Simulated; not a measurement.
# CdAg3 (I4/mmm): further runs

Aim: see how the results for CdAg3 move with the level of theory and the settings. Levels: revPBE, r2SCAN+D4. Tasks: band structure, projected density of states.

All numbers are computed with an electronic-structure code; they aren't measurements. Logs are shortened: lines on timing, memory, paths and dates and some standing lists are left out, and cuts for length are marked.

## (1) Starting point

The structure is tetragonal, space group I4/mmm (No. 139). Conventional cell: a = 4.154 Å, b = 4.154 Å, c = 8.348 Å, α = 90.00°, β = 90.00°, γ = 90.00°. Cd (site symmetry 4/mmm) has 12 Ag at 2.94 Å as nearest neighbours. Ag (site symmetry 4/mmm) has 4 Cd at 2.94 Å and 8 Ag at 2.94 Å as nearest neighbours. Ag (site symmetry -4m2) has 8 Ag at 2.94 Å and 4 Cd at 2.94 Å as nearest neighbours.

The cell comes from a database or a generator and needn't be the stable form of this composition.

## (2) Band structure, revPBE

Contents of run.py:

```python
import json

import ase.io
import numpy as np
import spglib

import dft as az

atoms = ase.io.read("CdAg3.cif")
cell, frac, numbers = spglib.find_primitive((atoms.cell[:], atoms.get_scaled_positions(), atoms.numbers), symprec=1e-5)
atoms = ase.Atoms(numbers, cell=cell, scaled_positions=frac, pbc=True)

calculation = (
    az.Crystal.from_ase(atoms)
    .calculation()
    .basis(cutoff=550.0)
    .kpoints(9, 9, 9)
    .functional("revpbe")
    .pseudopotentials(kind="paw")
    .scf(extra_bands=10)
    .occupations(method="fermi_dirac", width=0.05)
    .band_structure(path=(((0.0, 0.0, 0.0), (0.0, 0.0, 0.5), (-0.1237810855, 0.1237810855, 0.5), (-0.3118905427,
        0.3118905427, 0.3118905427), (0.0, 0.0, 0.0), (0.5, 0.5, -0.5), (0.3118905427, 0.6881094573, -0.3118905427),
        (0.0, 0.5, 0.0), (0.25, 0.25, 0.25), (0.5, 0.5, -0.1237810855), (0.5, 0.5, -0.5)), ((0.0, 0.0, 0.5), (0.25,
        0.25, 0.25))), intervals=14)
    .fat_bands()
    .forces()
    .stress()
    .band_table(publish=True)
)
outcome = calculation.run(threads=2, events_out="events.jsonl")

report = outcome.report
for line in open("events.jsonl"):
    event = json.loads(line)
    if event["event"] == "scf_iter":
        d = event["data"]
        print(f"SCF {d['iter']:3d}  HF = {d['harris_foulkes_ev']:.6f} eV  dr2 = {d['dr2_ev']:.2e} eV")
    elif event["event"] in ("relax_step", "md_step"):
        d = event["data"]
        print(f"{event['event']} {d['step']:3d}  E = {d['lagrangian_ev']:.6f} eV")
np.set_printoptions(precision=5, suppress=True, linewidth=110)
print("converged:", report["converged"], "after", report["n_iterations"], "iterations")
print(f"free energy {report['free_energy_ev']:.6f} eV, Fermi level {report['fermi_energy_ev']:.4f} eV")
for key in ("band_edges_ev", "magnetization_mub", "site_moments_mub", "site_moments_nc_mub", "forces_ev_ang",
                "stress_gpa"):
    if report.get(key) is not None:
        print(key, np.array(report[key]), sep="\n")
```

Contents of CdAg3.cif:

```cif
data_CdAg3
_cell_length_a 4.15366794
_cell_length_b 4.15366794
_cell_length_c 8.34813826
_cell_angle_alpha 90.00000000
_cell_angle_beta 90.00000000
_cell_angle_gamma 90.00000000
_space_group_name_H-M_alt 'I4/mmm'
_space_group_name_Hall '-I 4 2'
_space_group_IT_number 139
loop_
_space_group_symop_operation_xyz
'x,y,z'
'-x,-y,-z'
'-y,x,z'
'y,-x,-z'
'-x,-y,z'
'x,y,-z'
'y,-x,z'
'-y,x,-z'
'x,-y,-z'
'-x,y,z'
'-y,-x,-z'
'y,x,z'
'-x,y,-z'
'x,-y,z'
'y,x,-z'
'-y,-x,z'
'x+1/2,y+1/2,z+1/2'
'-x+1/2,-y+1/2,-z+1/2'
'-y+1/2,x+1/2,z+1/2'
'y+1/2,-x+1/2,-z+1/2'
'-x+1/2,-y+1/2,z+1/2'
'x+1/2,y+1/2,-z+1/2'
'y+1/2,-x+1/2,z+1/2'
'-y+1/2,x+1/2,-z+1/2'
'x+1/2,-y+1/2,-z+1/2'
'-x+1/2,y+1/2,z+1/2'
'-y+1/2,-x+1/2,-z+1/2'
'y+1/2,x+1/2,z+1/2'
'-x+1/2,y+1/2,-z+1/2'
'x+1/2,-y+1/2,z+1/2'
'y+1/2,x+1/2,-z+1/2'
'-y+1/2,-x+1/2,z+1/2'
loop_
_atom_site_label
_atom_site_type_symbol
_atom_site_symmetry_multiplicity
_atom_site_Wyckoff_symbol
_atom_site_fract_x
_atom_site_fract_y
_atom_site_fract_z
_atom_site_occupancy
Cd1 Cd 2 a 0.0000000000 0.0000000000 0.0000000000 1
Ag1 Ag 2 b 0.5000000000 0.5000000000 0.0000000000 1
Ag2 Ag 4 d 0.5000000000 0.0000000000 0.2500000000 1
```

Potentials or basis: built-in PAW.

Command:

```bash
python run.py
```

The program printed:

```text
PlacementWarning: RAYON_NUM_THREADS=2 ignored (pool sized by the plan → 2); use plan(threads=…)
SCF   1  HF = -31049.167401 eV  dr2 = 1.14e-02 eV
SCF   2  HF = -31049.166356 eV  dr2 = 1.38e-03 eV
SCF   3  HF = -31049.166092 eV  dr2 = 1.79e-04 eV
SCF   4  HF = -31049.166064 eV  dr2 = 1.03e-05 eV
SCF   5  HF = -31049.166067 eV  dr2 = 2.23e-06 eV
SCF   6  HF = -31049.166066 eV  dr2 = 2.15e-07 eV
SCF   7  HF = -31049.166066 eV  dr2 = 1.12e-08 eV
converged: True after 7 iterations
free energy -31049.166066 eV, Fermi level 16.9099 eV
magnetization_mub
0.0
forces_ev_ang
[[ 0.  0.  0.]
 [ 0.  0.  0.]
 [-0. -0.  0.]
 [-0.  0. -0.]]
stress_gpa
[[ 5.69201  0.      -0.     ]
 [ 0.       5.69201  0.     ]
 [-0.      -0.       4.95514]]
```

bands.tsv:

```text
# k_distance	band_0	band_1	band_2	band_3	band_4	band_5	band_6	band_7	band_8	band_9	band_10	band_11	band_12	band_13	band_14	band_15	band_16	band_17	band_18	band_19	band_20	band_21	band_22	band_23	band_24	band_25	band_26	band_27	band_28	band_29	band_30	band_31	band_32	band_33	band_34	band_35	band_36	band_37	band_38	band_39	band_40	band_41	band_42	band_43	band_44	band_45	band_46	band_47	band_48
# fermi_ev = 16.909880
# lock_threshold_ev = 1e-12
# [0, 0, 0] at k_distance = 0.000000
# [0, 0, 0.5] at k_distance = 1.069629
# [-0.1237810855, 0.1237810855, 0.5] at k_distance = 1.334428
# [-0.3118905427, 0.3118905427, 0.3118905427] at k_distance = 1.903529
# [0, 0, 0] at k_distance = 2.847112
# [0.5, 0.5, -0.5] at k_distance = 3.599757
[... 16 lines left out ...]
0.305608	-102.835588	-92.195047	-92.184115	-92.183193	-63.887787	-63.887739	-63.885045	-55.711127	-55.694898	-55.689322	-55.683480	-55.675915	-55.663631	-55.632640	-55.619208	-55.612751	-8.957047	-8.902145	-8.894664	-8.874287	-8.835116	-7.843321	-5.761083	-5.614161	-5.545317	-5.387011	-5.124830	-5.076710	-5.031604	-4.713832	-4.145123	-4.108845	-4.003781	-3.994613	-3.742488	-3.706833	-3.267623	1.652963	2.794587	2.968506	3.193438	3.634989	5.298155	7.111257	7.843884	8.710066	8.716916	9.255084	10.348385
0.382010	-102.835587	-92.194449	-92.184537	-92.183365	-63.887816	-63.887750	-63.885040	-55.710719	-55.698406	-55.689181	-55.683719	-55.669352	-55.660327	-55.639181	-55.619089	-55.613341	-8.950433	-8.890220	-8.871036	-8.865838	-8.832400	-7.625708	-5.823836	-5.520672	-5.498881	-5.365998	-5.097172	-5.045939	-5.015687	-4.692073	-4.180888	-4.170432	-4.144031	-3.993226	-3.818404	-3.785635	-3.311425	2.090968	2.226238	2.622775	2.694966	3.355466	5.318175	6.238591	8.702356	9.418270	9.588096	9.992035	10.742031
[... 136 lines left out ...]
6.610509	-102.835581	-92.187732	-92.187723	-92.186860	-63.888035	-63.887966	-63.885001	-55.716260	-55.713090	-55.695440	-55.680478	-55.678186	-55.642620	-55.619969	-55.619580	-55.619543	-9.037309	-9.034952	-8.856504	-8.770152	-8.666515	-6.514907	-5.572150	-5.502132	-5.341508	-5.047525	-5.036288	-5.035520	-4.827792	-4.770681	-4.356998	-4.051900	-4.024445	-3.783237	-3.544383	-3.384589	-1.896802	-1.258151	-1.161131	-0.908726	1.999583	2.521389	7.835536	7.854996	7.899287	8.134633	14.281708	14.399504	15.634281
6.637389	-102.835581	-92.187732	-92.187723	-92.186860	-63.888035	-63.887966	-63.885001	-55.716201	-55.713092	-55.695438	-55.681693	-55.676972	-55.642678	-55.619970	-55.619580	-55.619543	-9.037292	-9.034433	-8.857113	-8.770137	-8.666512	-6.514702	-5.572406	-5.503587	-5.348507	-5.061679	-5.026560	-5.016736	-4.829468	-4.770947	-4.355261	-4.053811	-4.023751	-3.784108	-3.544817	-3.389651	-1.895261	-1.257217	-1.161174	-0.915367	2.013069	2.531110	7.557599	7.656034	8.180784	8.337692	14.281409	14.395799	15.631188
6.664269	-102.835581	-92.187732	-92.187723	-92.186860	-63.888035	-63.887966	-63.885001	-55.716027	-55.713097	-55.695431	-55.683610	-55.675056	-55.642850	-55.619971	-55.619580	-55.619544	-9.037239	-9.032880	-8.858929	-8.770092	-8.666500	-6.514095	-5.573162	-5.507787	-5.367286	-5.075276	-5.001905	-4.987150	-4.834396	-4.771731	-4.350190	-4.059544	-4.021702	-3.786703	-3.546103	-3.404647	-1.890627	-1.254481	-1.161307	-0.934861	2.053089	2.560180	7.254090	7.366147	8.494953	8.639859	14.280059	14.383972	15.621910
6.691149	-102.835581	-92.187732	-92.187723	-92.186860	-63.888034	-63.887968	-63.885001	-55.715737	-55.713106	-55.695421	-55.685605	-55.673065	-55.643137	-55.619973	-55.619579	-55.619544	-9.037155	-9.030310	-8.861924	-8.770020	-8.666481	-6.513111	-5.574380	-5.514274	-5.393346	-5.084451	-4.966075	-4.951971	-4.842292	-4.772988	-4.342189	-4.069087	-4.018386	-3.790969	-3.548195	-3.429017	-1.882869	-1.250137	-1.161540	-0.966009	2.118417	2.608328	6.954179	7.071666	8.812584	8.954782	14.276179	14.361812	15.606488
[... 2 lines left out ...]
6.771790	-102.835580	-92.187731	-92.187723	-92.186859	-63.888028	-63.887973	-63.885001	-55.714184	-55.713146	-55.695371	-55.691553	-55.667135	-55.644672	-55.619982	-55.619576	-55.619547	-9.036757	-9.016798	-8.877423	-8.769680	-8.666394	-6.508380	-5.580093	-5.540979	-5.482437	-5.089713	-4.879456	-4.824757	-4.817496	-4.778802	-4.307665	-4.120348	-4.002550	-3.812629	-3.558370	-3.547933	-1.840266	-1.230585	-1.163052	-1.110604	2.446856	2.862155	6.081643	6.210110	9.779771	9.926095	14.185987	14.209483	15.481453
6.798670	-102.835580	-92.187731	-92.187723	-92.186859	-63.888025	-63.887976	-63.885001	-55.713444	-55.713162	-55.695351	-55.693478	-55.665217	-55.645404	-55.619986	-55.619575	-55.619549	-9.036599	-9.010514	-8.884497	-8.769545	-8.666359	-6.506446	-5.582344	-5.550251	-5.509986	-5.085665	-4.894807	-4.781076	-4.772387	-4.764732	-4.295828	-4.144835	-3.996111	-3.822154	-3.597968	-3.562597	-1.819354	-1.223057	-1.169053	-1.163930	2.593309	2.980929	5.801030	5.933791	10.105301	10.254825	14.069001	14.141934	15.345365
6.825550	-102.835580	-92.187730	-92.187724	-92.186859	-63.888022	-63.887979	-63.885001	-55.713178	-55.712597	-55.695361	-55.695332	-55.663343	-55.646242	-55.619990	-55.619573	-55.619550	-9.036441	-9.003442	-8.892358	-8.769410	-8.666324	-6.504479	-5.584559	-5.558936	-5.534957	-5.079387	-4.910958	-4.783328	-4.719041	-4.709030	-4.285902	-4.172902	-3.989582	-3.832323	-3.650079	-3.566935	-1.794928	-1.229556	-1.215548	-1.165061	2.754850	3.115440	5.526158	5.663841	10.431452	10.584840	13.914007	14.031919	15.230149
6.852430	-102.835580	-92.187729	-92.187724	-92.186859	-63.888019	-63.887982	-63.885001	-55.713193	-55.711645	-55.697196	-55.695313	-55.661518	-55.647184	-55.619993	-55.619572	-55.619552	-9.036291	-8.995656	-8.900892	-8.769281	-8.666291	-6.502581	-5.586593	-5.566747	-5.556834	-5.071182	-4.927577	-4.785448	-4.665360	-4.651157	-4.279578	-4.204442	-3.983287	-3.842668	-3.701904	-3.571168	-1.766892	-1.290635	-1.208292	-1.166495	2.929655	3.264819	5.257523	5.400731	10.757489	10.915419	13.721307	13.871584	15.149832
6.879310	-102.835580	-92.187729	-92.187725	-92.186859	-63.888016	-63.887985	-63.885001	-55.713207	-55.710591	-55.698976	-55.695296	-55.659749	-55.648227	-55.619996	-55.619570	-55.619554	-9.036156	-8.987241	-8.909978	-8.769166	-8.666261	-6.500852	-5.588298	-5.575228	-5.573501	-5.061307	-4.944381	-4.787334	-4.611880	-4.592051	-4.278944	-4.239317	-3.977557	-3.852547	-3.750691	-3.575065	-1.735160	-1.351082	-1.201465	-1.168284	3.115933	3.428198	4.995831	5.144932	11.082461	11.245734	13.495361	13.663159	15.106686
6.906191	-102.835580	-92.187728	-92.187726	-92.186859	-63.888012	-63.887989	-63.885001	-55.713218	-55.709440	-55.700695	-55.695282	-55.658041	-55.649367	-55.619999	-55.619568	-55.619556	-9.036043	-8.978290	-8.919488	-8.769070	-8.666236	-6.499389	-5.589836	-5.589521	-5.579096	-5.049976	-4.961128	-4.788898	-4.559076	-4.532894	-4.286379	-4.277354	-3.972705	-3.861075	-3.793429	-3.578396	-1.699666	-1.409932	-1.195184	-1.170485	3.311601	3.604724	4.742328	4.896939	11.405039	11.574802	13.242840	13.416247	15.094317
6.933071	-102.835580	-92.187728	-92.187726	-92.186859	-63.888008	-63.887993	-63.885001	-55.713227	-55.708194	-55.702348	-55.695272	-55.656399	-55.650602	-55.620001	-55.619566	-55.619558	-9.035958	-8.968905	-8.929294	-8.768997	-8.666218	-6.498276	-5.600431	-5.590113	-5.583497	-5.037377	-4.977609	-4.790069	-4.507391	-4.475219	-4.318334	-4.304056	-3.969012	-3.867025	-3.827361	-3.580951	-1.660382	-1.466439	-1.189519	-1.173154	3.513092	3.793575	4.499953	4.657270	11.722883	11.901392	12.971185	13.141535	15.104270
6.959951	-102.835580	-92.187728	-92.187727	-92.186859	-63.888004	-63.887997	-63.885001	-55.713232	-55.706857	-55.703930	-55.695265	-55.654830	-55.651927	-55.620002	-55.619564	-55.619560	-9.035906	-8.959194	-8.939265	-8.768952	-8.666206	-6.497580	-5.606853	-5.589930	-5.586725	-5.023682	-4.993640	-4.790792	-4.457302	-4.421018	-4.361939	-4.333061	-3.966701	-3.868734	-3.850863	-3.582560	-1.617340	-1.520027	-1.184497	-1.176348	3.708961	3.993967	4.279720	4.426479	12.029030	12.223917	12.691212	12.847534	15.129566
6.986831	-102.835580	-92.187727	-92.187727	-92.186859	-63.888000	-63.888000	-63.885001	-55.713234	-55.705434	-55.705434	-55.695263	-55.653338	-55.653338	-55.620003	-55.619562	-55.619561	-9.035888	-8.949274	-8.949274	-8.768937	-8.666202	-6.497343	-5.609004	-5.588838	-5.588838	-5.009051	-5.009051	-4.791037	-4.414275	-4.402794	-4.372749	-4.372749	-3.965913	-3.864098	-3.864098	-3.583109	-1.573354	-1.567564	-1.180115	-1.180115	3.825203	4.155385	4.205165	4.205165	12.241228	12.487492	12.540277	12.540277	15.165180
```

engine_input.yaml:

```text
crystal:
  lattice:
    - [-2.07683397, 2.07683397, 4.17406913]
    - [2.07683397, -2.07683397, 4.17406913]
    - [2.07683397, 2.07683397, -4.17406913]
  atoms:
    - { symbol: Cd, position: [0.0, 0.0, 0.0] }
    - { symbol: Ag, position: [0.5, 0.5, 0.0] }
    - { symbol: Ag, position: [0.25, 0.75, 0.5] }
    - { symbol: Ag, position: [0.75, 0.25, 0.5] }
basis:
  ecutwfc: 550.0
kpoints:
  mp_grid:
    grid: [9, 9, 9]
  band_path:
    path:
      - [[0.0, 0.0, 0.0], [0.0, 0.0, 0.5], [-0.1237810855, 0.1237810855, 0.5], [-0.3118905427, 0.3118905427, 0.3118905427], [0.0, 0.0, 0.0], [0.5, 0.5, -0.5], [0.3118905427, 0.6881094573, -0.3118905427], [0.0, 0.5, 0.0], [0.25, 0.25, 0.25], [0.5, 0.5, -0.1237810855], [0.5, 0.5, -0.5]]
      - [[0.0, 0.0, 0.5], [0.25, 0.25, 0.25]]
    npoints: 14
hamiltonian:
  xc: revpbe
  pseudopotentials:
    kind: paw
scf:
  n_extra_bands: 10
  occupations:
    method: fermi_dirac
    width: 0.05
output:
  fatbands: true
  forces: true
  stress: true
  eigenvalues: true
```

Run time: 23 s. Hardware: 2 threads of Arm Neoverse V2, shared host; peak memory 0.75 GiB.

Results:

- Free energy: -31049.1661 eV
- Pressure: 5.4 GPa
- Band gap on the k mesh: none (metal or under the smearing width)

Levels at the corners of the path, in eV from the Fermi level:
```tsv
point	band 35	band 36	band 37	band 38	band 39	band 40	band 41	band 42	band 43	band 44
Γ	-3.55	-3.55	-3.08	0.74	4.57	4.57	4.76	5.00	5.00	5.54
X	-3.54	-3.38	-1.90	-1.26	-1.16	-0.91	2.00	2.52	7.84	7.86
Y	-3.63	-3.56	-2.12	-1.88	-1.62	-1.01	3.59	4.14	8.01	8.07
S	-3.98	-3.43	-3.34	-2.45	-2.44	3.39	5.50	6.21	7.17	8.96
Γ	-3.55	-3.55	-3.08	0.74	4.57	4.57	4.76	5.00	5.00	5.54
Z	-3.41	-3.41	-3.41	-3.08	0.81	0.81	5.08	5.49	9.20	9.49
S1	-3.98	-3.43	-3.34	-2.45	-2.44	3.39	5.50	6.21	7.17	8.96
N	-4.03	-3.63	-3.48	-2.89	1.11	1.51	5.58	5.82	6.30	6.95
P	-3.86	-3.58	-1.57	-1.57	-1.18	-1.18	3.83	4.16	4.21	4.21
Y1	-3.63	-3.56	-2.12	-1.88	-1.62	-1.01	3.59	4.14	8.01	8.07
Z	-3.41	-3.41	-3.41	-3.08	0.81	0.81	5.08	5.49	9.20	9.49
X	-3.54	-3.38	-1.90	-1.26	-1.16	-0.91	2.00	2.52	7.84	7.86
P	-3.86	-3.58	-1.57	-1.57	-1.18	-1.18	3.83	4.16	4.21	4.21
```

## (3) Projected density of states, r2SCAN+D4 (atoms moved at random, drawn with an rms of 0.15 Å)

Contents of run.py:

```python
import json

import ase.io
import numpy as np

import dft as az

atoms = ase.io.read("POSCAR", format="vasp")

calculation = (
    az.Crystal.from_ase(atoms)
    .calculation()
    .kpoints(6, 6, 7)
    .functional("r2scan", dispersion="d4")
    .pseudopotentials(kind="paw", source="dft")
    .scf(extra_bands=10)
    .occupations(method="fermi_dirac", width=0.01)
    .density_of_states(energy_step=0.05, projected=True, nscf_kmesh=(9, 9, 11))
    .forces()
    .stress()
    .band_table(publish=True)
)
outcome = calculation.run(threads=2, events_out="events.jsonl")

report = outcome.report
for line in open("events.jsonl"):
    event = json.loads(line)
    if event["event"] == "scf_iter":
        d = event["data"]
        print(f"SCF {d['iter']:3d}  HF = {d['harris_foulkes_ev']:.6f} eV  dr2 = {d['dr2_ev']:.2e} eV")
    elif event["event"] in ("relax_step", "md_step"):
        d = event["data"]
        print(f"{event['event']} {d['step']:3d}  E = {d['lagrangian_ev']:.6f} eV")
np.set_printoptions(precision=5, suppress=True, linewidth=110)
print("converged:", report["converged"], "after", report["n_iterations"], "iterations")
print(f"free energy {report['free_energy_ev']:.6f} eV, Fermi level {report['fermi_energy_ev']:.4f} eV")
for key in ("band_edges_ev", "magnetization_mub", "site_moments_mub", "site_moments_nc_mub", "forces_ev_ang",
                "stress_gpa"):
    if report.get(key) is not None:
        print(key, np.array(report[key]), sep="\n")
```

Contents of POSCAR:

```
CdAg3
1.0
   -2.0768339700      2.0768339700      4.1740691300
    2.0768339700     -2.0768339700      4.1740691300
    2.0768339700      2.0768339700     -4.1740691300
Cd Ag
1 3
Direct
    0.0304840000     -0.0206010000      0.0110480000
    0.5301980000      0.5130660000      0.0414510000
    0.2277320000      0.7657000000      0.4791700000
    0.7823190000      0.2416060000      0.5043290000
```

Potentials or basis: built-in PAW earlier set.

Command:

```bash
python run.py
```

Wall time 4.2 min (2 threads of Arm Neoverse V2, shared host); peak memory 1.9 GiB.

Results (log left out):

| Property | Result |
| --- | --- |
| Free energy | -31126.2982 eV |
| Pressure | 0.3 GPa |
| Largest force | 1.155 eV/Å |
| Band gap on the k mesh | none (metal or under the smearing width) |
| Density of states at the Fermi level | 1.11 states/eV per cell |

Forces in eV/Å, atoms in the order of the input:
```
Cd   0.383 -0.415  0.513
Ag  -0.393 -0.191  0.121
Ag  -0.365  1.051 -0.311
Ag   0.375 -0.445 -0.323
```

Stress tensor (GPa, compression positive):
```
 0.20 -0.40  0.42
-0.40  0.71 -0.21
 0.42 -0.21 -0.04
```

Levels at points of the mesh, in eV from the Fermi level:
```csv
k point,band 37,band 38,band 39,band 40,band 41,band 42
"(0.00, 0.00, 0.00)",-3.48,0.76,4.41,4.62,5.00,5.15
"(0.00, -0.50, 0.00)",-3.78,-3.18,1.18,1.41,5.45,5.91
"(-0.50, 0.00, 0.00)",-3.78,-3.15,1.26,1.34,5.54,5.85
"(-0.50, -0.50, 0.00)",-2.09,-1.36,-1.28,-0.91,1.99,2.53
```

States per cell in windows of 0.5 eV (zero at the Fermi level; states under -8 eV left out):
| from (eV) | total | Ag 4d | Ag 5s | Cd 5s | Cd 4d |
| --- | --- | --- | --- | --- | --- |
| -8.0 | 0.20 | 0.01 | 0.13 | 0.05 | 0.00 |
| -7.5 | 0.41 | 0.09 | 0.19 | 0.11 | 0.00 |
| -7.0 | 1.40 | 0.85 | 0.21 | 0.31 | 0.01 |
| -6.5 | 3.17 | 2.75 | 0.31 | 0.05 | 0.05 |
| -6.0 | 6.54 | 6.01 | 0.31 | 0.05 | 0.12 |
| -5.5 | 5.13 | 4.83 | 0.17 | 0.03 | 0.05 |
| -5.0 | 5.42 | 5.14 | 0.14 | 0.03 | 0.07 |
| -4.5 | 6.00 | 5.75 | 0.13 | 0.04 | 0.05 |
| -4.0 | 3.15 | 2.96 | 0.11 | 0.06 | 0.01 |
| -3.5 | 0.43 | 0.26 | 0.11 | 0.05 | 0.00 |
| -3.0 | 0.51 | 0.21 | 0.22 | 0.06 | 0.00 |
| -2.5 | 0.48 | 0.14 | 0.22 | 0.07 | 0.00 |
| -2.0 | 0.49 | 0.11 | 0.23 | 0.08 | 0.00 |
| -1.5 | 0.48 | 0.08 | 0.22 | 0.07 | 0.00 |
| -1.0 | 0.55 | 0.07 | 0.22 | 0.07 | 0.00 |
| -0.5 | 0.56 | 0.06 | 0.21 | 0.07 | 0.00 |
| 0.0 | 0.54 | 0.05 | 0.19 | 0.06 | 0.00 |
| 0.5 | 0.57 | 0.04 | 0.18 | 0.06 | 0.00 |
| 1.0 | 0.46 | 0.02 | 0.12 | 0.04 | 0.00 |
| 1.5 | 0.37 | 0.02 | 0.09 | 0.03 | 0.00 |
| 2.0 | 0.52 | 0.03 | 0.14 | 0.06 | 0.00 |
| 2.5 | 0.66 | 0.03 | 0.21 | 0.09 | 0.00 |
| 3.0 | 0.55 | 0.02 | 0.17 | 0.06 | 0.00 |
| 3.5 | 0.60 | 0.02 | 0.18 | 0.05 | 0.00 |
| 4.0 | 0.60 | 0.01 | 0.14 | 0.03 | 0.00 |
| 4.5 | 0.60 | 0.01 | 0.12 | 0.03 | 0.00 |
| 5.0 | 0.65 | 0.01 | 0.14 | 0.05 | 0.00 |
| 5.5 | 0.78 | 0.01 | 0.18 | 0.05 | 0.00 |
| 6.0 | 0.79 | 0.01 | 0.15 | 0.04 | 0.00 |
| 6.5 | 0.73 | 0.01 | 0.10 | 0.02 | 0.00 |
| 7.0 | 0.84 | 0.01 | 0.10 | 0.02 | 0.00 |
| 7.5 | 0.87 | 0.01 | 0.08 | 0.01 | 0.00 |

Caveat: the PAW data sets were made with another functional, which shifts forces and pressure a little; pairwise dispersion overbinds metals, which lowers pressure and volume.
